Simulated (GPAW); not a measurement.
# MoPd (P-6m2) in GPAW: settings compared

Aim: see how the results for MoPd move with the level of theory and the settings. Levels: LDA, PBEsol. Tasks: equation of state.

Everything below comes from runs of GPAW 26.7.0. Logs are shortened: lines on timing, memory, paths and dates and some standing lists are left out, and cuts for length are marked. The log counts tension as positive stress, the text compression.

### Step 1. Starting point

Symmetry: P-6m2, No. 187, hexagonal system. The conventional cell has a = 2.794 Å, b = 2.794 Å, c = 4.566 Å, α = 90.00°, β = 90.00°, γ = 120.00°. Pd (site symmetry -6m2) has 6 Pd at 2.79 Å and 6 Mo at 2.80 Å as nearest neighbours. Around Mo (site symmetry -6m2) lie 6 Mo at 2.79 Å and 6 Pd at 2.80 Å.

The cell comes from a database or a generator and needn't be the stable form of this composition.

### Step 2. Equation of state, LDA

Input file run.py:

```python
from ase import Atoms
from ase.eos import EquationOfState
from ase.io import Trajectory
from ase.units import GPa
from gpaw import GPAW, PW

atoms = Atoms(['Pd', 'Mo'],
              cell=[[2.7938960766, 0.0, 0.0],
                    [-1.3969480383, 2.4195849779, 0.0],
                    [0.0, 0.0, 4.566371]],
              scaled_positions=[[0.3333333333, 0.6666666667, 0.0],
                                [0.6666666667, 0.3333333333, 0.5]],
              pbc=True)

traj = Trajectory('eos.traj', 'w')
volumes, energies = [], []
for x in [0.94, 0.96, 0.98, 1.0, 1.02, 1.04, 1.06]:
    a = atoms.copy()
    a.set_cell(atoms.cell * x**(1 / 3), scale_atoms=True)
    calc = GPAW(mode=PW(600),
                xc='LDA',
                kpts={'size': (9, 9, 5), 'gamma': True},
                occupations={'name': 'fermi-dirac', 'width': 0.05},
                nbands=28,
                convergence={'density': 1e-05, 'energy': 1e-05},
                maxiter=150,
                txt=f'eos-{x:.2f}.txt')
    a.calc = calc
    energies.append(a.get_potential_energy(force_consistent=True))
    volumes.append(a.get_volume())
    p = -a.get_stress()[:3].mean() / GPa
    calc.write(f'eos-{x:.2f}.gpw')
    traj.write(a)
    print(f'{x:.2f} {volumes[-1]:10.4f} A^3 {energies[-1]:14.6f} eV {p:9.3f} GPa', flush=True)

v0, e0, B = EquationOfState(volumes, energies, eos='birchmurnaghan').fit()
print(f'V0 = {v0:.4f} A^3, E0 = {e0:.6f} eV, B0 = {B / GPa:.2f} GPa')
```

Potentials or basis: the program's PAW data sets (release 1.2.1) made for this functional, pw.

Run with:

```sh
> OMP_NUM_THREADS=1 python run.py
```

What it wrote:

```text
__  _  _
 | _ |_)|_||  |
 |__||  | ||/\| - 26.7.0

Input parameters:
  mode=PW(ecut=600.0),
  convergence={'density': 1e-05, 'energy': 1e-05},
  kpts=MonkhorstPack(size=(9, 9, 5), gamma=True),
  maxiter=150,
  nbands=28,
  occupations=Occupations(name='fermi-dirac', width=0.05),
  xc=XC(name='LDA')

Diagonalizing LCAO Hamiltonian
Converting LCAO to pw mode

          Mo

        Pd

Atoms  # Å, Bohr magnetons
|   | symbol |         x |        y |        z |    initial magnetic moments |
|---|--------|-----------|----------|----------|-----------------------------|
| 0 |     Pd | -0.000000 | 1.580128 | 0.000000 | ( 0.0000,  0.0000,  0.0000) |
| 1 |     Mo |  1.368431 | 0.790064 | 2.236577 | ( 0.0000,  0.0000,  0.0000) |

Unit cell  # Å
| periodic |         x |        y |        z |  lengths |     angles |
|----------|-----------|----------|----------|----------|------------|
|      yes |  2.736862 | 0.000000 | 0.000000 | 2.736862 |  90.000000 |
|      yes | -1.368431 | 2.370192 | 0.000000 | 2.736862 |  90.000000 |
|      yes |  0.000000 | 0.000000 | 4.473154 | 4.473154 | 120.000000 |

Number of symmetries: 12
Symmetry operations  # r_c * U_cc + t_c -> r_c
|    | kind |            matrix            |
|----|------|------------------------------|
|  0 |  σ   |  1, 1, 0,  0,-1, 0,  0, 0, 1 |
|  1 |  C2  |  1, 1, 0,  0,-1, 0,  0, 0,-1 |
|  2 |  E   |  1, 0, 0,  0, 1, 0,  0, 0, 1 |
|  3 |  σ   |  1, 0, 0,  0, 1, 0,  0, 0,-1 |
|  4 |  C3  |  0, 1, 0, -1,-1, 0,  0, 0, 1 |
|  5 |  S3  |  0, 1, 0, -1,-1, 0,  0, 0,-1 |
|  6 |  σ   |  0,-1, 0, -1, 0, 0,  0, 0, 1 |
|  7 |  C2  |  0,-1, 0, -1, 0, 0,  0, 0,-1 |
|  8 |  σ   | -1, 0, 0,  1, 1, 0,  0, 0, 1 |
|  9 |  C2  | -1, 0, 0,  1, 1, 0,  0, 0,-1 |
| 10 |  C3  | -1,-1, 0,  1, 0, 0,  0, 0, 1 |
| 11 |  S3  | -1,-1, 0,  1, 0, 0,  0, 0,-1 |

BZ-sampling:
  Number of BZ points: 405
  Number of IBZ points: 36

  Monkhorst-Pack size: [9, 9, 5]
  Monkhorst-Pack shift: [0, 0, 0]

K-points  # in reciprocal-cell coordinates
|     |                                coordinates |     weight |
|-----|--------------------------------------------|------------|
|   0 | (  0.00000000,   0.00000000,   0.00000000) | 0.00246914 |
|   1 | (  0.00000000,   0.00000000,   0.20000000) | 0.00493827 |
|   2 | (  0.00000000,   0.00000000,   0.40000000) | 0.00493827 |
|   3 | (  0.11111111,   0.00000000,   0.00000000) | 0.01481481 |
|   4 | (  0.11111111,   0.00000000,   0.20000000) | 0.02962963 |
|   5 | (  0.11111111,   0.00000000,   0.40000000) | 0.02962963 |
|   6 | (  0.22222222,  -0.11111111,   0.00000000) | 0.01481481 |
|   7 | (  0.22222222,  -0.11111111,   0.20000000) | 0.02962963 |
|   8 | (  0.22222222,  -0.11111111,   0.40000000) | 0.02962963 |
|   9 | (  0.22222222,   0.00000000,   0.00000000) | 0.01481481 |
| ... |                                            |            |
|  35 | (  0.44444444,   0.44444444,   0.40000000) | 0.02962963 |

Plane wave coefficients: 990
Cutoff: 600.0 eV

Spin-components: 1 (collinear spins)
Bands:           28
Projectors:      12
Spin-degeneracy: 2
Datatype:        complex128

Parallelization:
  kpt:    1
  domain: 1
  band:   1

Density:
  Valence electrons: 30.0
  Components: 1
  Grid points: [16 16 27]
  Charge: 0.0  # |e|

Potential:
  Grid points: [16 16 27]

species:
  Pd:
    name:    Palladium
    Z:       46.0
    valence: 16
    core:    30
    charge:  0.0  # [|e|]
    compensation charges:
      type: gauss
      rc: 0.38  # [Å]
      lmax: 2
    cutoffs:
      filter: 2.38  # [Å]
      core: 2.28  # [Å]
    projectors
    | kind |    occ | energy [eV] | rcut [Å] |
    |------|--------|-------------|----------|
    |   5s |  0.000 |      -3.604 |    1.228 |
    |   4p |  6.000 |     -51.371 |    1.360 |
    |   5p |  0.000 |      -0.356 |    1.360 |
    |   4d | 10.000 |      -4.308 |    1.228 |
    |    s |        |      23.607 |    1.228 |
    |    d |        |      22.904 |    1.228 |

    Using partial waves for Pd as LCAO basis

  Mo:
    name:    Molybdenum
    Z:       42.0
    valence: 14
    core:    28
    charge:  0.0  # [|e|]
    compensation charges:
      type: gauss
      rc: 0.38  # [Å]
      lmax: 2
    cutoffs:
      filter: 2.16  # [Å]
      core: 1.42  # [Å]
    projectors
    | kind |    occ | energy [eV] | rcut [Å] |
    |------|--------|-------------|----------|
    |   4s |  2.000 |     -64.384 |    1.238 |
    |   5s |  1.000 |      -4.319 |    1.238 |
    |   4p |  6.000 |     -38.595 |    1.296 |
    |   5p |  0.000 |      -1.161 |    1.296 |
    |   4d |  5.000 |      -3.933 |    1.296 |
    |    d |        |      23.278 |    1.296 |

    Using partial waves for Mo as LCAO basis

Reference energy: -247117.891135  # eV

eigensolver:
  PPCG
  Converge bands: occupied
  niter=2

density mixing:
  MSR1-Mixer
  Pratt-step length: 0.05
  Maximum mixing coefficient: 0.75
  Old densities: 10
  SVD Regularization: 0.005
  Good broyden scale: 1.0
  Trust region scale: 1.0
  Backstep threshold: 4.0
  History deletion threshold: 6.0
  Fourier metric: weight=20.0, sigma=0.015

occupation numbers:
  Fermi-Dirac:
    width: 0.0500  # eV

poisson solver:
  ecut: 4800.0  # eV

xc functional:
  name: None

convergence criteria:
- Maximum integral of absolute [dens]ity change: 1e-05 electrons / valence electron
- Maximum [total energy] change in last 3 cyles: 1e-05 eV / valence electron
- Maximum integral of absolute [eigenst]ate change: 4e-08 eV^2 / valence electron
maximum number of iterations: 150

SCF iterations
|iter     | |      energy | eigst |  dens |
|---------|-|-------------|-------|-------|
|iter:   1| |  -22.689775 | +0.39 |       |
|iter:   2| |  -19.872544 | -1.72 | -0.81 |
|iter:   3| |  -18.501192 | -1.82 | -0.98 |
|iter:   4| |  -17.821366 | -1.75 | -1.21 |
|iter:   5| |  -17.774894 | -2.92 | -1.77 |
|iter:   6| |  -17.756968 | -3.66 | -2.11 |
|iter:   7| |  -17.755509 | -4.66 | -2.48 |
|iter:   8| |  -17.755268 | -5.19 | -2.83 |
|iter:   9| |  -17.755285c| -6.74 | -3.70 |
|iter:  10| |  -17.755294c| -7.53c| -4.21 |
|iter:  11| |  -17.755293c| -8.28c| -5.14c|

Converged in 11 steps
Energy contributions relative to reference atoms: (reference = -247117.891135)

Energy contributions:
  Kinetic:         -15.065151
  Coulomb:           5.805761
  Zero:             -0.406389
  External:          0.000000
  Xc:               -8.081646
  Entropy:          -0.015736
  Spinorbit:         0.000000
  ----------------------------
  Free energy:     -17.763161
  Extrapolated:    -17.755293

dipole moment: (0.636986, -0.367764, -13.504800)  # |e|*Ang

Fermi level: 12.250
Eigenvalues  # (at kpt = [0.000, 0.000, 0.000])
| band index |      eig [eV] | occ [0-2] |
|------------|---------------|-----------|
|          0 |       -48.617 |     2.000 |
|        ... |               |           |
|          8 |         6.346 |     2.000 |
|          9 |         8.886 |     2.000 |
|         10 |         8.886 |     2.000 |
|         11 |         9.703 |     2.000 |
|         12 |         9.980 |     2.000 |
|         13 |         9.980 |     2.000 |
[... 8 lines left out ...]
|         22 |        30.727 |     0.000 |
|         23 |        34.687 |     0.000 |
|        ... |               |           |
|         27 |        36.401 |     0.000 |

No gap
No difference between direct/indirect transitions

Stress tensor  # eV/Ang^3
|         x |        y |        z |
|-----------|----------|----------|
|  0.015302 | 0.000000 | 0.000000 |
| -0.000000 | 0.015302 | 0.000000 |
|  0.000000 | 0.000000 | 0.007408 |

# Writing to eos-0.94.gpw (mode='')
```

Run time: 2.2 min. Hardware: 1 thread of Arm Neoverse V2, shared host; peak memory 0.24 GiB.

Results:

```
Equilibrium volume                        : 14.40 Å³/atom (rough: see the caveat)
Bulk modulus at fixed shape and positions : 267 GPa (rough)
```

Energy against volume, from the lowest point:
| volume (Å³/atom) | energy (meV/atom) |
| --- | --- |
| 14.508 | 0.00 |
| 14.817 | 8.84 |
| 15.126 | 27.03 |
| 15.434 | 53.49 |
| 15.743 | 87.25 |
| 16.052 | 127.46 |
| 16.361 | 173.34 |

Caveat: the minimum lies near or beyond the end of the volumes run; the cell was scaled at fixed shape and fractional positions, which overstates the stiffness of a crystal with free parameters, most of all of layers and chains.

### Step 3. Equation of state, PBEsol

run.py: that of step 2 with these lines changed.

```diff
@@ -4,3 +4,5 @@
 from ase.units import GPa
-from gpaw import GPAW, PW
+from gpaw import GPAW, PW, setup_paths
+
+setup_paths.insert(0, '.')
 
@@ -20,3 +22,3 @@
     calc = GPAW(mode=PW(600),
-                xc='LDA',
+                xc='PBEsol',
                 kpts={'size': (9, 9, 5), 'gamma': True},
```

Potentials or basis: PAW data sets generated in the run's folder for this functional, pw.

Run with:

```sh
> gpaw-setup -f PBEsol Mo Pd
> OMP_NUM_THREADS=1 python run.py
```

Wall time 2.4 min (1 thread of Arm Neoverse V2, shared host); peak memory 0.24 GiB.

Results (log left out):

| Quantity | Value |
| --- | --- |
| Equilibrium volume | 14.74 Å³/atom |
| Bulk modulus at fixed shape and positions | 250 GPa |
| Pressure derivative of the bulk modulus | 4.7 |

Energy against volume, from the lowest point:
```csv
volume (Å³/atom),energy (meV/atom)
14.508,2.63
14.817,0.00
15.126,7.16
15.434,23.02
15.743,46.59
16.052,76.98
16.361,113.44
```

Caveat: the cell was scaled at fixed shape and fractional positions, which overstates the stiffness of a crystal with free parameters, most of all of layers and chains.
